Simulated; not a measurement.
**SrAs2Ru2 (I4/mmm): relaxation of the ions in Python**

Where do the atoms of SrAs2Ru2 (I4/mmm) settle in the given cell? A script is to give a relaxation of the ions; the system is SrAs2Ru2 (I4/mmm).

Program: an electronic-structure code, driven from Python. Level of theory: DFT LDA, plane waves, PAW. These are calculated values, not measurements.

### 1 The system

It takes space group I4/mmm (No. 139, tetragonal). Conventional cell: a = 4.175 Å, b = 4.175 Å, c = 11.401 Å, α = 90.00°, β = 90.00°, γ = 90.00°. Sr (site symmetry 4/mmm) is surrounded by 8 As at 3.37 Å and 8 Ru at 3.53 Å. Ru (site symmetry -4m2) is surrounded by 4 As at 2.42 Å.

No structure file is read: the coordinates are typed or built in the script.

### 2 Script

relax_sras2ru2.py

```python
"""Geometry optimisation of SrAs2Ru2 from a disturbed start."""

from pathlib import Path
import json
import logging
import sys

import dft as az
from ase import Atoms
from ase.io import write
from ase.neighborlist import neighbor_list
import numpy as np

logging.basicConfig(stream=sys.stdout, format="%(levelname)s:%(name)s:%(message)s")
log = logging.getLogger("dft_job")
log.setLevel(logging.INFO)


def main() -> None:
    structure = (
        az.Lattice.from_parameters(6.419503, 6.419503, 6.419503, alpha=142.04872, beta=142.04872, gamma=54.75542)
        .atom("Sr", [0.0, 0.0, 0.0])
        .atom("As", [0.64322202, 0.64322202, 0.0])
        .atom("As", [0.35677798, 0.35677798, 0.0])
        .atom("Ru", [0.25, 0.75, 0.5])
        .atom("Ru", [0.75, 0.25, 0.5])
    )

    base = (
        structure.calculation()
        .functional("LDA")
        .kpoints(8, 8, 8)
        .occupations("Fermi-Dirac", width=0.05)
        .relax(force_tolerance=0.05, random_displacement=True, displacement_amplitude=0.03, displacement_seed=248)
        .density()
        .potential()
        .electron_localization_function()
        .output_files(volumetric_format="npy")
    )
    outcome = base.run(events_out="sras2ru2.ndjson")
    with open("sras2ru2.ndjson") as stream:
        events = [json.loads(line) for line in stream]
    steps = [e["data"] for e in events if e["event"] == "relax_step"]
    rep = outcome.report
    log.info("step   energy (eV)     max comp. (eV/A)  SCF")
    for s in steps:
        log.info(f"{s['step']:4d} {s['lagrangian_ev']:15.5f} {s['allowed_force_max_ev_ang']:12.4f} {s['n_scf']:5d}")

    first, last = steps[0], steps[-1]
    symbols = [site.symbol for site in outcome.lattice.sites]
    log.info(f"energy gained {first['lagrangian_ev'] - last['lagrangian_ev']:.4f} eV in {len(steps) - 1} steps")

    moved = np.linalg.norm(np.array(last["positions_ang"]) - np.array(first["positions_ang"]), axis=1)
    print("displacement by atom (A):", " ".join(f"{s}:{d:.3f}" for s, d in zip(symbols, moved)))

    relaxed = Atoms(symbols, positions=[site.position_ang for site in outcome.lattice.sites], cell=outcome.lattice.cell_ang, pbc=True)
    write("relaxed.vasp", relaxed, format="vasp")

    log.info("relaxed fractional positions")
    for site in outcome.lattice.sites:
        print(f"  {site.symbol:2s}", " ".join(f"{v % 1:8.5f}" for v in np.round(site.position_frac, 5)))

    final = Atoms(symbols, positions=last["positions_ang"], cell=outcome.lattice.cell_ang, pbc=True)
    i, j, d = neighbor_list("ijd", final, 4.5)
    log.info("neighbours within 1.2 times the shortest distance of each atom (A)")
    for atom in range(len(final)):
        near = [m for m in np.argsort(d) if i[m] == atom]
        shell = [m for m in near if d[m] < 1.2 * d[near[0]]]
        print(f"{symbols[atom]}{atom} ({len(shell)}):", ", ".join(f"{symbols[j[m]]} {d[m]:.3f}" for m in shell))

    log.info("%-22s %14.5f eV" % ("F = E - TS", rep["free_energy_ev"]))
    log.info("%-22s %14.5f eV" % ("E", rep["internal_energy_ev"]))
    log.info("%-22s %14.5f eV" % ("Harris-Foulkes", rep["harris_foulkes_ev"]))
    log.info("%-22s %14.5f eV" % ("Fermi level", rep["fermi_energy_ev"]))

    folder = Path(outcome.write_results("fields"))
    log.info("densities in e/A^3, potentials in eV, ELF without unit")
    for name in sorted(p.name for p in folder.glob("*.npy")):
        field = np.load(folder / name)
        log.info(f"{name:16s} {str(field.shape):16s} min {field.min():10.4f}  mean {field.mean():10.4f}  max {field.max():10.4f}")


if __name__ == "__main__":
    main()
```

### 3 The run

On the command line:

```sh
$ python relax_sras2ru2.py
```

The program printed:

```text
DeckWarning: basis.ecutwfc = 420 eV, auto-derived from the records' recommended cutoffs: set by Sr (normal level)
INFO:dft_job:step   energy (eV)     max comp. (eV/A)  SCF
INFO:dft_job:   1    -24511.57457       0.5476     6
INFO:dft_job:   2    -24511.59798       0.1401     6
INFO:dft_job:   3    -24511.60184       0.0023     7
INFO:dft_job:energy gained 0.0273 eV in 2 steps
displacement by atom (A): Sr:0.017 As:0.031 As:0.020 Ru:0.025 Ru:0.026
INFO:dft_job:relaxed fractional positions
  Sr  0.99972  0.99892  0.00103
  As  0.64387  0.64299  0.00094
  As  0.35562  0.35488  0.00103
  Ru  0.24975  0.74898  0.50102
  Ru  0.74973  0.24891  0.50095
INFO:dft_job:neighbours within 1.2 times the shortest distance of each atom (A)
Sr0 (16): As 3.378, As 3.378, As 3.378, As 3.378, As 3.378, As 3.379, As 3.379, As 3.379, Ru 3.532, Ru 3.532, Ru 3.532, Ru 3.533, Ru 3.533, Ru 3.533, Ru 3.533, Ru 3.533
As1 (4): Ru 2.411, Ru 2.411, Ru 2.411, Ru 2.411
As2 (4): Ru 2.411, Ru 2.411, Ru 2.411, Ru 2.411
Ru3 (4): As 2.411, As 2.411, As 2.411, As 2.411
Ru4 (4): As 2.411, As 2.411, As 2.411, As 2.411
INFO:dft_job:F = E - TS               -24511.60184 eV
INFO:dft_job:E                        -24511.58722 eV
INFO:dft_job:Harris-Foulkes           -24511.60184 eV
INFO:dft_job:Fermi level                  13.80802 eV
INFO:dft_job:densities in e/A^3, potentials in eV, ELF without unit
INFO:dft_job:elf.npy          (45, 45, 45)     min     0.0073  mean     0.3414  max     0.8650
INFO:dft_job:rho.npy          (45, 45, 45)     min     0.0325  mean     0.7247  max    33.8943
INFO:dft_job:v_es.npy         (45, 45, 45)     min  -172.6280  mean     6.4334  max    48.7807
INFO:dft_job:v_tot.npy        (45, 45, 45)     min  -206.3455  mean    -4.7303  max    27.8188
```

(Warnings from the package without file and line.)

It took 3.4 min on 1 thread of Intel Xeon Platinum 8488C (Sapphire Rapids), shared host; peak memory 1.4 GiB.

relaxed.vasp, as written:

```text
Sr As Ru
 1.0000000000000000
     6.4195029590142330    0.0000000791449029    0.0000000891277124
     3.7044893856728263    5.2427832906033665    0.0000000891277124
    -5.0619962133292953   -2.6213917060989127    2.9520362633660526
 Sr  As  Ru
   1   2   2
Cartesian
 -0.0110151251988046 -0.0083883496886063  0.0030468684497064
  6.5104898560336588  3.3685813769915653  0.0027876270929606
  3.5923695502980788  1.8578574187136276  0.0030400272473879
  1.8416622665055578  2.6133606667053222  1.4790291854822371
  3.1991576170419647 -0.0081948601705294  1.4788290369030435
```

Lines on the test bed's own set-up are left out of the output.

### 4 Size and end state of the run

The report of the run holds:

```csv
item,value
SCF cycles in all,19
k-points solved,260
plane waves,1959
bands,44
valence electrons,72
free energy (eV),-24511.60184
Fermi level (eV),13.808
"lowest empty less highest filled level on the mesh, by band count (eV)",-1.356
```

### 5 How the relaxation went

The steps of the relaxation:

```
step  energy from step 1 (eV/cell)  largest force component (eV/Å)
   1                        0.0000                          0.5476
   2                       -0.0234                          0.1401
   3                       -0.0273                          0.0023
```

Step 1 is the start.

### 6 Real-space pictures

Axes a, b and c in the maps are those of this run's conventional cell (a, b, c = 4.175, 4.175, 11.401 Å).

Density in a lattice plane of the grid's cell (edges 4.17 and 11.40 Å, at 0.000 of the third edge), which holds Sr and As and Ru.

Ten even steps from ' ' (0.03 e/Å³) to '@' (31.17 e/Å³):
```
                
                
                
        ..      
      ..--..    
        ..      
@@..          ..
::              
                
                
                
..              
@@..          ..
..      ..      
      ..--..    
        ..      
                
                
                
                
```
Columns run along the first of these edges and rows up along the second, over one cell in 8 and 20 even steps from the bottom left corner. Atoms in the plane (fractional): Sr at (1.00, 1.00), As at (1.00, 0.64), As at (1.00, 0.35), Ru at (0.50, 0.75), Ru at (0.50, 0.25).

ELF in the same plane.

Ten even steps from ' ' (0.00) to '@' (0.86):
```
@@@@==  ..  ==@@
==::  ::--::  ::
  ..::::--::::..
::::::**##**::::
====--##::##--==
++**==**##**==**
::==**------**==
==####==--==####
%%##++::..::++##
--::..      ..--
%%##++::..::++##
==####==--==####
--==**------**==
==**==**##++==**
====--##::##--==
::::::**##**::::
  ..::::--::::..
==::  ::--::  ::
@@@@--  ..  --@@
  %%##      ##%%
```
Columns run along the first of these edges and rows up along the second, over one cell in 8 and 20 even steps from the bottom left corner. Atoms in the plane (fractional): Sr at (1.00, 1.00), As at (1.00, 0.64), As at (1.00, 0.35), Ru at (0.50, 0.75), Ru at (0.50, 0.25).

Both are smooth fields of the valence electrons: close to the nuclei they are not physical.

The highest ELF values outside the cores: 0.71 in the shell around As, 0.9 Å from As.

(Part 1 of 2 ends here.)
